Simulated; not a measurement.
# The first electron to leave Ac¹⁰⁺

Ac¹⁰⁺ stands in [Xe] 4f14 5d10 6s1. From which sub-shell is an electron easiest to take? Each removal is a run of its own. The parent's configuration is the lowest that an earlier search found at this level.

The numbers are computed with a radial shooting solver on a logarithmic mesh, Libxc functionals (scalar-relativistic Kohn-Sham, PBEsol, spin-polarised, spherical densities, finite nucleus; open shells are filled with parallel spins first), except any that are marked as measured or tabulated.

5 further runs of the same task are left out: 2 that didn't finish, 3 set aside as unsound or not needed.

### 1 The atom as given

| Item | Value |
| --- | --- |
| element | actinium (Z = 89) |
| charge | +10 |
| electrons | 79 |
| configuration | [Xe] 4f14 5d10 6s1 |
| nuclear rms radius | 5.6697 fm |

Outer shells as boxes (Hund's rule):

Ac¹⁰⁺
```
[Xe] core
4f [↑↓][↑↓][↑↓][↑↓][↑↓][↑↓][↑↓]
5d [↑↓][↑↓][↑↓][↑↓][↑↓]
6s [↑ ]
```

In the logs a row gives level, spin channel, occupation and eigenvalue; Etot, Ekin, Encl (electron-nucleus), Eh (Hartree) and Exc are energies, all in hartree; err is the last residual, it the number of iterations.

### 2 The parent, Ac¹⁰⁺

From an earlier run at this level the parent has E = -25661.404669 hartree and these outer levels (eV):

| level | occupation | energy (eV) |
| --- | --- | --- |
| 5s up | 1 | -391.80 |
| 5s down | 1 | -391.61 |
| 5p up | 3 | -303.71 |
| 5p down | 3 | -303.45 |
| 5d up | 5 | -207.06 |
| 5d down | 5 | -206.53 |
| 6s up | 1 | -156.63 |
| 6s down | 0 | -155.04 |

### 3 Remove 6s: [Xe] 4f14 5d10

Settings of this run:

```text
Z 89
configuration [Xe] 4f14 5d10
relativity scalar-relativistic
functional pbe_sol,pbe_sol
spin polarised
nucleus finite rms 5.6697 fm
c 137.035999084
```

The program printed:

```text
1s      1   1.0000       -3936.21014853
2s      1   1.0000        -731.34750153
2p      1   3.0000        -615.53627774
3s      1   1.0000        -186.57443119
3p      1   3.0000        -154.12143942
3d      1   5.0000        -124.41096209
4s      1   1.0000         -50.51182056
4p      1   3.0000         -39.88499033
4d      1   5.0000         -28.67040030
4f      1   7.0000         -16.60450565
5s      1   1.0000         -15.09058762
5p      1   3.0000         -11.84353514
5d      1   5.0000          -8.26802440
1s      2   1.0000       -3936.21014853
2s      2   1.0000        -731.34750153
2p      2   3.0000        -615.53627774
3s      2   1.0000        -186.57443119
3p      2   3.0000        -154.12143942
3d      2   5.0000        -124.41096209
4s      2   1.0000         -50.51182056
4p      2   3.0000         -39.88499033
4d      2   5.0000         -28.67040030
4f      2   7.0000         -16.60450565
5s      2   1.0000         -15.09058762
5p      2   3.0000         -11.84353514
5d      2   5.0000          -8.26802440
Etot -25655.381471763067
Ekin 29748.66678697812
Encl -64149.9994856322
Eh 9179.238974814181
Exc -433.28774792316665
err 1.4222321957773212e-09
it 15
```

E − E(parent) = 163.90 eV.

### 4 Remove 5d: [Xe] 4f14 5d9 6s1

Input: that of step 3 with these lines changed.

```diff
@@ -1,3 +1,3 @@
 Z 89
-configuration [Xe] 4f14 5d10
+configuration [Xe] 4f14 5d9 6s1
 relativity scalar-relativistic
```

The program printed:

```text
1s      1   1.0000       -3936.49307560
2s      1   1.0000        -731.64849244
2p      1   3.0000        -615.83691933
3s      1   1.0000        -186.85960860
3p      1   3.0000        -154.40641268
3d      1   5.0000        -124.69981460
4s      1   1.0000         -50.78476990
4p      1   3.0000         -40.15631908
4d      1   5.0000         -28.94174747
4f      1   7.0000         -16.87517869
5s      1   1.0000         -15.33532681
5p      1   3.0000         -12.07359957
5d      1   5.0000          -8.47599933
6s      1   1.0000          -6.43569506
1s      2   1.0000       -3936.48965104
2s      2   1.0000        -731.63980254
2p      2   3.0000        -615.82929585
3s      2   1.0000        -186.85441308
3p      2   3.0000        -154.40096442
3d      2   5.0000        -124.69264692
4s      2   1.0000         -50.77529378
4p      2   3.0000         -40.14681052
4d      2   5.0000         -28.93079310
4f      2   7.0000         -16.86324641
5s      2   1.0000         -15.29612698
5p      2   3.0000         -12.02709812
5d      2   4.0000          -8.41853378
6s      2   0.0000          -6.35368345
Etot -25653.40650232723
Ekin 29747.651524881447
Encl -64127.33641928389
Eh 9159.055314296853
Exc -432.77692222163614
err 1.4894741591636025e-09
it 15
```

E − E(parent) = 217.64 eV.

### 5 Remove 5p: [Kr] 4d10 4f14 5s2 5p5 5d10 6s1

Input: that of step 4 with these lines changed.

```diff
@@ -1,3 +1,3 @@
 Z 89
-configuration [Xe] 4f14 5d9 6s1
+configuration [Kr] 4d10 4f14 5s2 5p5 5d10 6s1
 relativity scalar-relativistic
```

The program printed:

```text
1s      1   1.0000       -3936.65466513
2s      1   1.0000        -731.75798739
2p      1   3.0000        -615.95043129
3s      1   1.0000        -186.96561509
3p      1   3.0000        -154.51287372
3d      1   5.0000        -124.80270973
4s      1   1.0000         -50.88815478
4p      1   3.0000         -40.25930700
4d      1   5.0000         -29.04318904
4f      1   7.0000         -16.97586222
5s      1   1.0000         -15.40790967
5p      1   3.0000         -12.13439775
5d      1   5.0000          -8.52140068
6s      1   1.0000          -6.44993830
1s      2   1.0000       -3936.64253656
2s      2   1.0000        -731.75120743
2p      2   3.0000        -615.94144924
3s      2   1.0000        -186.95793659
3p      2   3.0000        -154.50459264
3d      2   5.0000        -124.79470029
4s      2   1.0000         -50.87571609
4p      2   3.0000         -40.24610934
4d      2   5.0000         -29.02838877
4f      2   7.0000         -16.95959480
5s      2   1.0000         -15.35789594
5p      2   2.0000         -12.08199598
5d      2   5.0000          -8.46539979
6s      2   0.0000          -6.37893029
Etot -25649.800027572437
Ekin 29743.28510577608
Encl -64112.33002114599
Eh 9151.830914828875
Exc -432.58602703141304
err 3.1146990884058826e-09
it 15
```

E − E(parent) = 315.78 eV.

### 6 Remove 5s: [Kr] 4d10 4f14 5s1 5p6 5d10 6s1

Settings of this run:

```text
Z 89
configuration [Kr] 4d10 4f14 5s1 5p6 5d10 6s1
relativity scalar-relativistic
functional pbe_sol,pbe_sol
spin polarised
nucleus finite rms 5.6697 fm
c 137.035999084
```

The program printed:

```text
1s      1   1.0000       -3936.74259468
2s      1   1.0000        -731.84209124
2p      1   3.0000        -616.03163140
3s      1   1.0000        -187.05083016
3p      1   3.0000        -154.59747540
3d      1   5.0000        -124.88761428
4s      1   1.0000         -50.97121356
4p      1   3.0000         -40.34157391
4d      1   5.0000         -29.12471491
4f      1   7.0000         -17.05651030
5s      1   1.0000         -15.45538992
5p      1   3.0000         -12.17120107
5d      1   5.0000          -8.54654334
6s      1   1.0000          -6.45742958
1s      2   1.0000       -3936.72670823
2s      2   1.0000        -731.83251570
2p      2   3.0000        -616.02244858
3s      2   1.0000        -187.04127195
3p      2   3.0000        -154.58788589
3d      2   5.0000        -124.87821649
4s      2   1.0000         -50.95604532
4p      2   3.0000         -40.32467953
4d      2   5.0000         -29.10500303
4f      2   7.0000         -17.03500246
5s      2   0.0000         -15.39915914
5p      2   3.0000         -12.11805931
5d      2   5.0000          -8.49467505
6s      2   0.0000          -6.38983445
Etot -25646.522316307633
Ekin 29737.60308606845
Encl -64098.028230191325
Eh 9146.37536428624
Exc -432.4725364710044
err 4.416105503625521e-09
it 15
```

E − E(parent) = 404.97 eV.

### 7 Results

| case | final configuration | Δ-SCF (eV) | −ε of the level emptied (eV) |
| --- | --- | --- | --- |
| remove 6s | [Xe] 4f14 5d10 | 163.90 | 156.63 |
| remove 5d | [Xe] 4f14 5d9 6s1 | 217.64 | 206.53 |
| remove 5p | [Kr] 4d10 4f14 5s2 5p5 5d10 6s1 | 315.78 | 303.45 |
| remove 5s | [Kr] 4d10 4f14 5s1 5p6 5d10 6s1 | 404.97 | 391.61 |

The 6s electron leaves first, at 163.90 eV; the next cheapest, 5d, costs 217.64 eV. 6s is also the highest occupied level of the parent. NIST lists 161 eV (theoretical), between the same two configurations. 

Cost: 5 timed runs behind this needed 0.22 to 0.23 s of wall time each (median 0.23 s), on one thread (processor not recorded).
